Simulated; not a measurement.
# Si7Ge: vacancy-rich cells, part 2 of 3

This session takes Si7Ge and sets out to take atoms out of a supercell and find what the vacancies cost and do.

DFT PBE, scalar-relativistic, plane waves, PAW.

### 5 The final cell at tighter settings

input.yaml

```yaml
crystal:
  lattice:
    - [-5.096715, 5.632356, -0.114126]
    - [-0.321743, 5.424739, -5.581323]
    - [-5.044162, 0.166679, -5.736387]
  atoms:
    - { symbol: Si, position: [0.6036437943, 0.7231751382, 0.0741438932] }
    - { symbol: Si, position: [0.9948360354, 0.5127694057, 0.990709324] }
    - { symbol: Si, position: [0.4889861314, 0.0129814971, 0.5199154154] }
    - { symbol: Si, position: [0.021948319, 0.4161803553, 0.5349084553] }
    - { symbol: Si, position: [0.5077729069, 0.5265187429, 0.0122620567] }
    - { symbol: Si, position: [0.9080124494, 0.9773920781, 0.4569523586] }
    - { symbol: Si, position: [0.6325062685, 0.6125393126, 0.6372895813] }
    - { symbol: Si, position: [0.1311725125, 0.112412036, 0.1108533727] }
    - { symbol: Si, position: [0.595452878, 0.0912431535, 0.7073670993] }
    - { symbol: Si, position: [0.1351353045, 0.6001586193, 0.1341346187] }
    - { symbol: Si, position: [0.1178696294, 0.5957615034, 0.6164263952] }
    - { symbol: Si, position: [0.717125139, 0.1443507238, 0.1749214946] }
    - { symbol: Ge, position: [0.0325833964, 0.0253470129, 0.9113235474] }
    - { symbol: Ge, position: [0.4969425646, 0.5176084922, 0.4902610906] }
basis:
  ecutwfc: 420
kpoints:
  mp_grid: { grid: [6, 6, 6] }
hamiltonian:
  xc: pbe
scf:
  occupations: { method: gaussian, width: 0.1 }
  n_extra_bands: 8
output:
  forces: true
  stress: true
  eigenvalues: true
  populations: true
  dos:
    method: { smearing: { sigma: 0.1, scheme: gaussian } }
    projected: true
    de: 0.02
```

On the command line:

```
$ dft run input.yaml --threads 4 --pin off --max-ram 9216MiB --backend cpu --events-out ev --progress --plain --runs-dir out
```

The log of the run:

```text
Warning: RAYON_NUM_THREADS=4 ignored (pool sized by the plan → 4); use --threads N
scf.n_extra_bands = 8 over 38 filled bands (N_el = 76.0): the run solves 46 bands
Engine: dft, aarch64-unknown-linux-gnu
Pseudopotentials: kind: paw
Pseudopotential: Si, paw, valence charge 4, recommended cutoff 420 eV (normal), Si.paw
Pseudopotential: Ge, paw, valence charge 14, recommended cutoff 420 eV (normal), Ge.paw
Functional definition: PBE
  parameter kappa = 0.804
  parameter beta = 0.06672455060314922
  exchange = pbe_x(kappa = kappa, mu = beta*pi^2/3)
  correlation = pbe_c(beta = beta)
Crystal: 14 atoms, lattice volume = 298.916 Å³
Basis set: ecut = 420 eV, 5831 PW (Γ), exchange–correlation on 108×108×108 points (8 copies of the dense FFT grid, shifted against one another)
Bands: 46, of which v1, the nominal top of the filled ones, is band 38 counted from 1 (37 counted from 0)
Symmetry: 1 space group operations
Space group: P1 (ITA 1), of the structure as read, at distance tolerance 6.7e-5 Å
k-points: 112 of 216 (time reversal used)
Non-local potential: Si, projectors of the file, l = 0: 2, l = 1: 2, l = 2: 2
Non-local potential: Ge, projectors of the file, l = 0: 2, l = 1: 2, l = 2: 3, l = 3: 1
PAW form: soft (Blöchl's): semilocal exchange-correlation on the pseudo side does not see the compensation charge
PAW one-centre angular grid: Si, 110 points (default); XC on 64 Gauss nodes
PAW one-centre angular grid: Ge, 590 points (default); XC on 64 Gauss nodes
Initial density: superposition of atomic densities (neutral atoms: chi_scale 0, normalization atom), corrected by the library's trained network
Initial wavefunctions: pseudopotential atomic-orbital guess
Functional: x = pbe(κ = 0.804, μ = 0.2195149727645171), c = pbe(β = 0.06672455060314922)
SCF iter   1: F=—  HF=-16214.901479 eV  |F-HF|=—  |Δ(HF+E_count)|=         —  Δρ=2.76e-3  dr2=5.98e-2  ethr=1.77e-3  ⟨swp⟩=7.2  Hψ=23327  notcnv=0
preconditioner: auto → Kerker (q_TF=auto, 2.172 Å⁻¹)  [metal: Δε(μ)=0.031 eV  Ē_g=6.680 eV  σ=0.100 eV  W_gap=0.17  n_scr=58 (ndim 8)  ℏωp=16.1 eV  f_vac=0.000  D(μ)=2.57/eV (n_scr^D=12)]
SCF iter   2: F=—  HF=-16214.895554 eV  |F-HF|=—  |Δ(HF+E_count)|=   5.93e-3  Δρ=1.71e-3  dr2=2.50e-2  ethr=7.86e-5  ⟨swp⟩=1.0  Hψ=6051  notcnv=0
SCF iter   3: F=—  HF=-16214.892723 eV  |F-HF|=—  |Δ(HF+E_count)|=   2.83e-3  Δρ=6.32e-4  dr2=1.71e-3  ethr=3.29e-5  ⟨swp⟩=2.0  Hψ=9175  notcnv=0
SCF iter   4: F=—  HF=-16214.892009 eV  |F-HF|=—  |Δ(HF+E_count)|=   7.14e-4  Δρ=2.85e-4  dr2=6.95e-4  ethr=2.25e-6  ⟨swp⟩=2.6  Hψ=9070  notcnv=0
SCF iter   5: F=—  HF=-16214.892124 eV  |F-HF|=—  |Δ(HF+E_count)|=   1.16e-4  Δρ=1.32e-4  dr2=2.08e-4  ethr=9.15e-7  ⟨swp⟩=1.4  Hψ=5394  notcnv=0
SCF iter   6: F=—  HF=-16214.892167 eV  |F-HF|=—  |Δ(HF+E_count)|=   4.31e-5  Δρ=4.79e-5  dr2=2.07e-5  ethr=2.73e-7  ⟨swp⟩=2.1  Hψ=7164  notcnv=0
SCF iter   7: F=—  HF=-16214.892145 eV  |F-HF|=—  |Δ(HF+E_count)|=   2.21e-5  Δρ=1.16e-5  dr2=1.31e-6  ethr=2.72e-8  ⟨swp⟩=2.0  Hψ=7435  notcnv=0
SCF iter   8: F=—  HF=-16214.892146 eV  |F-HF|=—  |Δ(HF+E_count)|=   6.18e-7  Δρ=4.71e-6  dr2=1.42e-7  ethr=1.72e-9  ⟨swp⟩=2.0  Hψ=9021  notcnv=0
SCF iter   9: F=-16214.892146 eV  HF=-16214.892146 eV  |F-HF|=7.28e-8  |Δ(HF+E_count)|=   7.51e-8  Δρ=3.25e-6  dr2=3.98e-8  ethr=1.32e-10  ⟨swp⟩=11.4  Hψ=22362  notcnv=0
SCF 1 converged in 9 iterations: F = -16214.892146 eV  dr2 = 3.98e-8
SCF converged after 9 iterations
Free energy (F): -16214.892146 eV
Harris-Foulkes:  -16214.892146 eV  (|F-HF|=7.28e-8)
Internal energy: -16214.878860 eV  (E = F + TS)
E sigma→0 (E₀):  -16214.885503 eV
Entropy (-TS):   -0.013286 eV (-0.949 meV/atom)
Fermi energy:    6.083645 eV
--- Per-component energies (eV) ---
  E_band       = -302.312430
  E_kinetic    = 696.230156
  E_local      = -6431.045885  (includes V_loc(G=0)·N_el)
  E_nonlocal   = 1146.375637
  E_hartree    = 2810.197817
  E_xc         = -809.384775
  E_vxc        = -684.431396  (∫ρ·V_xc dr)
  E_paw        = -10188.654121  (= ΣΔE_a)
  E_vpaw       = -649.834623  (= ΣTr[D̂ρ^β])
  E_aug_tail   = 0.000671  (compensation charges beyond the density's cutoff)
  E_ewald      = -3438.598359
  E_smearing   = -0.013286  (= −TS)
  E_closure    = -0.000000  (closes the sum)
  Σ components = -16214.892146   (vs F -16214.892146, Δ=0.00e0)
--- Forces (eV/Å), atoms counted from 1 ---
  atom   1  Si     0.05879296     0.10681528     0.12415389
  atom   2  Si    -0.07654574    -0.02090500    -0.03267850
  atom   3  Si     0.02678459     0.04917377     0.09459781
  atom   4  Si    -0.07025783    -0.05170315    -0.08928492
  atom   5  Si     0.17324416     0.05319210    -0.02619459
  atom   6  Si     0.07528177    -0.00428052    -0.22818509
  atom   7  Si     0.06618706    -0.00358767     0.01702083
  atom   8  Si    -0.00717192    -0.01102080    -0.08136242
  atom   9  Si    -0.10033246    -0.00997895    -0.05449845
  atom  10  Si     0.08784813    -0.00233835     0.14431491
  atom  11  Si    -0.16107260    -0.05600124     0.02358708
  atom  12  Si    -0.06882897    -0.01840152     0.22418078
  atom  13  Ge     0.07756953    -0.01185943     0.03454692
  atom  14  Ge    -0.08149653    -0.01910058    -0.15019848
  max |Σ_I F_I| component: 3.93e-6 eV/Å
--- Stress (GPa, compression-positive) ---
        0.586350      -0.126247       0.326856
       -0.126247      -0.439905      -0.688401
        0.326856      -0.688401      -0.058764
  P = ⅓ Tr σ = 0.0292 GPa (0.292 kbar)
--- Band table (eV; the first three rows and the last of 112) ---
  k-point 0: bands = ["-18.2304", "-18.2206", "-18.2186", "-18.2092", "-18.2055", "-18.1941", "-18.1924", "-18.1879", "-18.1872", "-18.1785", "-6.0344", "-3.8109", "-3.5923", "-3.4077", "-2.8871", "-2.3392", "-1.9024", "-1.5718", "-1.2248", "-0.8567", "-0.7425", "-0.3943", "-0.2388", "1.4985", "1.9521", "2.9947", "3.7430", "3.8321", "3.9706", "4.1774", "4.2768", "4.9922", "5.1748", "5.2172", "5.3386", "5.3766", "6.0268", "6.6129", "6.8787", "6.9118", "7.1616", "7.5773", "7.7392", "7.8153", "7.9954", "8.1456"]
  k-point 1: bands = ["-18.2304", "-18.2206", "-18.2186", "-18.2092", "-18.2055", "-18.1941", "-18.1924", "-18.1879", "-18.1872", "-18.1785", "-5.9421", "-4.1087", "-3.5128", "-3.3747", "-3.0599", "-2.5145", "-1.9318", "-1.6355", "-1.0429", "-0.6028", "-0.4490", "-0.1986", "-0.0528", "1.6897", "2.1941", "2.5714", "3.1689", "3.8948", "3.9766", "4.1091", "4.2971", "4.5808", "4.7756", "4.9502", "5.1764", "5.4174", "5.8297", "6.5422", "6.7562", "7.0976", "7.3426", "7.5362", "7.6078", "7.9344", "8.1434", "8.2817"]
  k-point 2: bands = ["-18.2304", "-18.2206", "-18.2186", "-18.2092", "-18.2055", "-18.1941", "-18.1924", "-18.1879", "-18.1872", "-18.1785", "-5.6723", "-4.6383", "-3.7000", "-3.2530", "-2.9834", "-2.7682", "-2.1198", "-1.8765", "-0.5813", "-0.2712", "0.0655", "0.2900", "0.5863", "1.8375", "2.2869", "2.4634", "2.9245", "3.2200", "3.4580", "3.7125", "4.1682", "4.2639", "4.5366", "4.6278", "4.9575", "5.0436", "5.3489", "5.7090", "6.8226", "6.9571", "7.7085", "7.7680", "8.0216", "8.2242", "8.3119", "8.5148"]
  k-point 111: bands = ["-18.2304", "-18.2206", "-18.2186", "-18.2092", "-18.2055", "-18.1941", "-18.1924", "-18.1879", "-18.1873", "-18.1785", "-5.7247", "-4.5825", "-3.4622", "-3.3266", "-3.1529", "-3.0959", "-1.8005", "-1.5408", "-0.4173", "-0.3029", "-0.1865", "0.1271", "1.0718", "1.3953", "2.2018", "2.6057", "2.6135", "2.9114", "3.1623", "3.6683", "3.6998", "3.9939", "4.5083", "4.9625", "5.3132", "5.3906", "5.5296", "6.3509", "6.7792", "7.0374", "7.4671", "7.6965", "7.8315", "8.1202", "8.2488", "8.6248"]
--- Löwdin populations: 14 sites ---
  site symbol       q [e]
     0     Si      3.9554
     1     Si      3.9561
     2     Si      3.9624
     3     Si      3.9569
     4     Si      3.9528
     5     Si      3.8862
     6     Si      3.9385
     7     Si      3.9603
     8     Si      3.9792
     9     Si      3.9277
    10     Si      3.9449
    11     Si      3.8920
    12     Ge     14.0600
    13     Ge     14.0089
  spilling = 0.008140 (of n_electrons = 76.000000)
```

It took 57 s on 4 threads of Arm Neoverse V2, shared host; peak memory 1.4 GiB.

By site:

| atom | Löwdin electrons |
| --- | --- |
| Si1 | 3.96 |
| Si2 | 3.96 |
| Si3 | 3.96 |
| Si4 | 3.96 |
| Si5 | 3.95 |
| Si6 | 3.89 |
| Si7 | 3.94 |
| Si8 | 3.96 |
| Si9 | 3.98 |
| Si10 | 3.93 |
| Si11 | 3.94 |
| Si12 | 3.89 |
| Ge13 | 14.06 |
| Ge14 | 14.01 |

The Löwdin counts miss 0.62 of the 76 electrons, which the atomic orbitals do not span, so they are no charges.

States per atom in windows of 1 eV from the Fermi level (dos.tsv, pdos.tsv; Gaussians of 0.1 eV), as far up as the solved bands hold all states:

| from | to | total | Si 3p | Si 3s | Ge 4p | Ge 4s |
| --- | --- | --- | --- | --- | --- | --- |
| -8 | -7 | 0.231 | 0.082 | 0.116 | 0.011 | 0.021 |
| -7 | -6 | 0.330 | 0.148 | 0.135 | 0.022 | 0.022 |
| -6 | -5 | 0.258 | 0.124 | 0.103 | 0.019 | 0.010 |
| -5 | -4 | 0.256 | 0.161 | 0.057 | 0.027 | 0.008 |
| -4 | -3 | 0.458 | 0.342 | 0.048 | 0.057 | 0.006 |
| -3 | -2 | 0.594 | 0.457 | 0.045 | 0.077 | 0.007 |
| -2 | -1 | 0.567 | 0.436 | 0.040 | 0.074 | 0.006 |
| -1 | 0 | 0.359 | 0.265 | 0.030 | 0.049 | 0.006 |
| 0 | 1 | 0.244 | 0.155 | 0.038 | 0.027 | 0.011 |

The projections are the largest ones alone and need not add up to the total; deeper states lie under the table's range.

In this step's main run the largest force is 0.24 eV/Å and the pressure 0.0 GPa.

Neighbours within 1.2 times the sum of the covalent radii:

| atom → neighbour | mean count | mean length (Å) | spread (Å) |
| --- | --- | --- | --- |
| Si → Si | 3.17 | 2.38 | 0.07 |
| Si → Ge | 0.67 | 2.50 | 0.10 |
| Ge → Si | 4.00 | 2.50 | 0.10 |

Coordination numbers: Si 3-fold × 2, 4-fold × 10; Ge 4-fold × 2.

Angles between such bonds (mean ± spread): 108 ± 16° at Si, 107 ± 19° at Ge.

- energy a vacancy, Si to its standard state (eV): 2.34
- cell volume over the perfect cell's (ratio): 0.898
- gap on the mesh (eV): 0.00
- mean shift from the ideal sites (Å): 0.51

### 6 Cell: 3 of 14 Si atoms taken out at random

From a supercell with 14 Si sites, 3 are emptied at random; the cell stays neutral and all atoms are shaken by 0.02 Å.

The cell holds 11 Si, 2 Ge: a = 7.779 Å, b = 7.779 Å, c = 7.779 Å, α = 60.00°, β = 60.00°, γ = 60.00°.

### 7 Relaxing on a coarse mesh

Cell and atoms move without symmetry, on a coarse mesh with loose thresholds.

input.yaml

```yaml
crystal:
  lattice:
    - [-5.5007067252, 5.5007067252, 0.0]
    - [0.0, 5.5007067252, -5.5007067252]
    - [-5.5007067252, 0.0, -5.5007067252]
  atoms:
    - { symbol: Si, position: [0.6269164771, 0.6240584653, 0.1232997755] }
    - { symbol: Si, position: [0.130474648, 0.1229175959, 0.6230595318] }
    - { symbol: Si, position: [0.9984755024, 0.4942312471, 0.0046508515] }
    - { symbol: Si, position: [0.4967738963, 0.0002613926, 0.4987200737] }
    - { symbol: Si, position: [0.998078295, 0.5014923348, 0.5019053251] }
    - { symbol: Si, position: [0.4926142471, 0.5061809956, 0.0032240023] }
    - { symbol: Si, position: [4.6417e-05, 0.0059149648, 0.4959847861] }
    - { symbol: Si, position: [0.6252695858, 0.1197258361, 0.6223300913] }
    - { symbol: Si, position: [0.1356851991, 0.6156522936, 0.121854139] }
    - { symbol: Si, position: [0.1284373383, 0.6273518823, 0.6261089678] }
    - { symbol: Si, position: [0.6172525862, 0.129000878, 0.1286894133] }
    - { symbol: Ge, position: [0.9998655277, 0.9979773251, 0.9987321255] }
    - { symbol: Ge, position: [0.5038187392, 0.4953738213, 0.4974100892] }
  symmetry: { detect: false }
basis:
  ecutwfc: 420
kpoints:
  mp_grid: { grid: [2, 2, 2], shift: [0.5, 0.5, 0.5] }
hamiltonian:
  xc: pbe
scf:
  occupations: { method: gaussian, width: 0.1 }
  lower_state_search: "off"
output:
  forces: true
  stress: true
  eigenvalues: true
relax:
  adjacent_minimum: "off"
  f_tol: 0.04
  max_steps: 50
  cell: { stress_tol: 0.3 }
```

On the command line:

```
$ dft run input.yaml --threads 4 --pin off --max-ram 9216MiB --backend cpu --events-out ev --progress --plain --runs-dir out
```

The log of the run (excerpt; [...] marks lines left out):

```text
Warning: RAYON_NUM_THREADS=4 ignored (pool sized by the plan → 4); use --threads N
[...]
[... 4 set-up lines as earlier in the session ...]
[...]
Crystal: 13 atoms, lattice volume = 332.878 Å³
[...]
relax step  22: F+E_penalty+E_count = -15579.66331040 eV  Δ(F+E_penalty+E_count) = -5.961e-4 eV  max|allowed force component| = 1.936e-2 eV/Å  Δτ_max = 0.0149 Å  P = +0.006 GPa  Ω = 258.481 Å³  energy of the carried Pulay correction = +8.981e-3 eV  (7 SCF iters, accepted)
relax step  23: F+E_penalty+E_count = -15579.66883715 eV  Δ(F+E_penalty+E_count) = -5.527e-3 eV  max|allowed force component| = 1.318e-1 eV/Å  Δτ_max = 0.1735 Å  P = -0.410 GPa  Ω = 256.866 Å³  energy of the carried Pulay correction = +9.201e-3 eV  (9 SCF iters, accepted)
```

(Part 2 of 3 ends here.)
